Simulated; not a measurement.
# Nudged elastic band run: TiAl₁₄O₂₄

The input (input.yaml):

```yaml
crystal:
  lattice:
    - [-4.649, -2.684101, 4.229]
    - [4.649, -2.684101, 4.229]
    - [0.0, 5.368203, 4.229]
  atoms:
    - { symbol: Al, position: [0.34992684, 0.35046305, 0.34992551] }
    - { symbol: Al, position: [0.1457381, 0.14635479, 0.14694474] }
    - { symbol: Al, position: [0.65225784, 0.63980266, 0.65510291] }
    - { symbol: Al, position: [0.85625248, 0.8404619, 0.85370231] }
    - { symbol: O, position: [0.57629688, 0.410172, 0.75520235] }
    - { symbol: O, position: [0.74807482, 0.59695788, 0.40499937] }
    - { symbol: O, position: [0.40490332, 0.74950361, 0.59629905] }
    - { symbol: O, position: [0.40168928, 0.59725009, 0.25075672] }
    - { symbol: O, position: [0.24743001, 0.40483951, 0.59327475] }
    - { symbol: O, position: [0.59546397, 0.25141826, 0.398475] }
    - { symbol: Al, position: [0.84901199, 0.85139735, 0.34996518] }
    - { symbol: Al, position: [0.64497661, 0.648396, 0.14573634] }
    - { symbol: Al, position: [0.13839625, 0.15647669, 0.65216447] }
    - { symbol: Al, position: [0.33905035, 0.35514714, 0.85622731] }
    - { symbol: O, position: [0.09556807, 0.90641603, 0.7480746] }
    - { symbol: O, position: [0.24807057, 0.09774092, 0.40489232] }
    - { symbol: O, position: [0.90873991, 0.25652166, 0.57627861] }
    - { symbol: O, position: [0.9033953, 0.09471585, 0.24741072] }
    - { symbol: O, position: [0.74997355, 0.89994705, 0.59547326] }
    - { symbol: O, position: [0.09581056, 0.75218367, 0.40171059] }
    - { symbol: Ti, position: [0.66855108, 0.1699651, 0.66859013] }
    - { symbol: Al, position: [0.14858433, 0.65005974, 0.14856325] }
    - { symbol: Al, position: [0.35318057, 0.85460686, 0.35315798] }
    - { symbol: O, position: [0.09877235, 0.40415784, 0.24347699] }
    - { symbol: O, position: [0.24350109, 0.60020326, 0.90272215] }
    - { symbol: O, position: [0.90270585, 0.74491966, 0.09879869] }
    - { symbol: O, position: [0.90356935, 0.60250496, 0.74201641] }
    - { symbol: O, position: [0.7418951, 0.40493773, 0.10114343] }
    - { symbol: O, position: [0.10107621, 0.24336084, 0.90352585] }
    - { symbol: Al, position: [0.34998501, 0.85136619, 0.8490424] }
    - { symbol: Al, position: [0.14694683, 0.64717028, 0.64498004] }
    - { symbol: Al, position: [0.65504878, 0.15358032, 0.13839605] }
    - { symbol: Al, position: [0.85370203, 0.3575835, 0.33908404] }
    - { symbol: O, position: [0.59632062, 0.90632505, 0.2480847] }
    - { symbol: O, position: [0.75514485, 0.07768271, 0.90874582] }
    - { symbol: O, position: [0.40495831, 0.24946891, 0.09553956] }
    - { symbol: O, position: [0.3984633, 0.09690907, 0.7499591] }
    - { symbol: O, position: [0.25075701, 0.9031272, 0.09581299] }
    - { symbol: O, position: [0.5933241, 0.74885608, 0.90340525] }
basis:
  ecutwfc: 420.0
kpoints:
  mp_grid: { grid: [2, 2, 2] }
hamiltonian:
  xc: pbe
  pseudopotentials: { kind: paw, paw: { folder: soft_1 } }
scf:
  occupations: { method: gaussian, width: 0.05 }
  lower_state_search: "off"
neb:
  images: 5
  f_tol: 0.05
  initial_path: idpp
  max_iterations: 55
  optimiser: fire
  spring: 10.0
  final_atoms:
    - { symbol: Al, position: [0.3522687, 0.3542667, 0.35349307] }
    - { symbol: Al, position: [0.1493414, 0.15018206, 0.14921591] }
    - { symbol: Al, position: [0.6456045, 0.65997887, 0.6430866] }
    - { symbol: Al, position: [0.84414146, 0.86079347, 0.84707677] }
    - { symbol: O, position: [0.59047274, 0.42288931, 0.74413732] }
    - { symbol: O, position: [0.75119882, 0.59423788, 0.4036265] }
    - { symbol: O, position: [0.40051537, 0.75566251, 0.596518] }
    - { symbol: O, position: [0.40340894, 0.5975409, 0.24852449] }
    - { symbol: O, position: [0.25183162, 0.40601017, 0.59578325] }
    - { symbol: O, position: [0.59574157, 0.25738923, 0.39787607] }
    - { symbol: Al, position: [0.85426672, 0.85349312, 0.35226865] }
    - { symbol: Al, position: [0.65018208, 0.64921594, 0.14934137] }
    - { symbol: Al, position: [0.15997885, 0.14308664, 0.64560446] }
    - { symbol: Al, position: [0.36079345, 0.34707683, 0.8441414] }
    - { symbol: O, position: [0.09423788, 0.90362654, 0.75119876] }
    - { symbol: O, position: [0.25566249, 0.09651804, 0.40051533] }
    - { symbol: O, position: [0.92288931, 0.24413738, 0.59047269] }
    - { symbol: O, position: [0.90601018, 0.0957833, 0.25183159] }
    - { symbol: O, position: [0.75738924, 0.89787613, 0.59574151] }
    - { symbol: O, position: [0.0975409, 0.74852452, 0.40340889] }
    - { symbol: Ti, position: [0.83055938, 0.33055938, 0.83055932] }
    - { symbol: Al, position: [0.1460986, 0.64609859, 0.14609857] }
    - { symbol: Al, position: [0.35066435, 0.85066434, 0.3506643] }
    - { symbol: O, position: [0.09437874, 0.40291353, 0.25113546] }
    - { symbol: O, position: [0.25113549, 0.59437874, 0.90291349] }
    - { symbol: O, position: [0.90291356, 0.75113551, 0.0943787] }
    - { symbol: O, position: [0.90368556, 0.60077332, 0.74927693] }
    - { symbol: O, position: [0.749277, 0.40368556, 0.10077327] }
    - { symbol: O, position: [0.10077329, 0.24927697, 0.90368551] }
    - { symbol: Al, position: [0.35349311, 0.8522687, 0.85426664] }
    - { symbol: Al, position: [0.14921593, 0.64934141, 0.65018202] }
    - { symbol: Al, position: [0.64308665, 0.1456045, 0.15997883] }
    - { symbol: Al, position: [0.84707684, 0.34414146, 0.36079342] }
    - { symbol: O, position: [0.59651806, 0.90051537, 0.25566246] }
    - { symbol: O, position: [0.74413736, 0.09047274, 0.92288926] }
    - { symbol: O, position: [0.40362654, 0.25119881, 0.09423784] }
    - { symbol: O, position: [0.3978761, 0.09574156, 0.75738918] }
    - { symbol: O, position: [0.24852454, 0.90340894, 0.09754086] }
    - { symbol: O, position: [0.59578329, 0.75183163, 0.90601012] }
  order_check: true
```

Command:

```bash
$ dft run input.yaml --threads 2 --pin off --max-ram 5120MiB --backend cpu --events-out ev --progress --plain --runs-dir out
```

Output, in part (warnings, iteration lines):

```
NEB end point (image 0): max|allowed force component| = 2.426e-2 eV/Å (the criterion of neb.relax_end_points is 1.000e-2)
NEB end point (image 6): max|allowed force component| = 1.217e-2 eV/Å (the criterion of neb.relax_end_points is 1.000e-2)
NEB iter   1: max|band force component| = 1.172e1 eV/Å  barrier→ = 4.5912 eV  barrier← = 4.5912 eV  Δτ_max = 0.1891 Å  (92 SCF iters)
NEB iter   2: max|band force component| = 3.612e0 eV/Å  barrier→ = 3.0735 eV  barrier← = 3.0736 eV  Δτ_max = 0.0183 Å  (51 SCF iters)
NEB iter   3: max|band force component| = 2.706e0 eV/Å  barrier→ = 2.8695 eV  barrier← = 2.8696 eV  Δτ_max = 0.0308 Å  (40 SCF iters)
NEB iter   4: max|band force component| = 1.165e0 eV/Å  barrier→ = 2.6438 eV  barrier← = 2.6439 eV  Δτ_max = 0.0322 Å  (42 SCF iters)
NEB iter   5: max|band force component| = 1.752e0 eV/Å  barrier→ = 2.5737 eV  barrier← = 2.5738 eV  Δτ_max = 0.0079 Å  (41 SCF iters)
NEB iter   6: max|band force component| = 1.315e0 eV/Å  barrier→ = 2.5405 eV  barrier← = 2.5406 eV  Δτ_max = 0.0135 Å  (34 SCF iters)
NEB iter   7: max|band force component| = 5.792e-1 eV/Å  barrier→ = 2.4980 eV  barrier← = 2.4981 eV  Δτ_max = 0.0148 Å  (35 SCF iters)
NEB iter   8: max|band force component| = 6.829e-1 eV/Å  barrier→ = 2.4663 eV  barrier← = 2.4663 eV  Δτ_max = 0.0114 Å  (38 SCF iters)
[... lines left out ...]
```

The forces met the threshold. By the program's own check the climbing image is a first-order saddle point (lowest curvatures found: -12.37 and 4.41 eV/Å²). Limits of this set-up: coarse k mesh, no spin, though dangling bonds at a vacancy may carry it, a small cell, in which the defect meets its images, a typed lattice constant that wasn't relaxed here.

Final band (atoms are numbered from 1 in the order of the input):

| image | path coordinate (Å) | energy (eV) | O10–Ti21 (Å) | O19–Ti21 (Å) | Ti21–O37 (Å) |
| --- | --- | --- | --- | --- | --- |
| 0 | 0.00 | 0.00 | 1.98 | 1.98 | 1.98 |
| 1 | 0.40 | 0.36 | 2.09 | 2.09 | 2.10 |
| 2 | 0.80 | 1.52 | 2.32 | 2.30 | 2.32 |
| 3 | 1.20 | 2.34 | 2.62 | 2.61 | 2.62 |
| 4 | 1.60 | 1.52 | 2.96 | 2.95 | 2.97 |
| 5 | 2.00 | 0.37 | 3.29 | 3.29 | 3.29 |
| 6 | 2.40 | 0.00 | 3.55 | 3.55 | 3.55 |

The run took 42 min on 2 threads of Arm Neoverse V1, with other jobs on the host, peak memory 1.8 GiB.
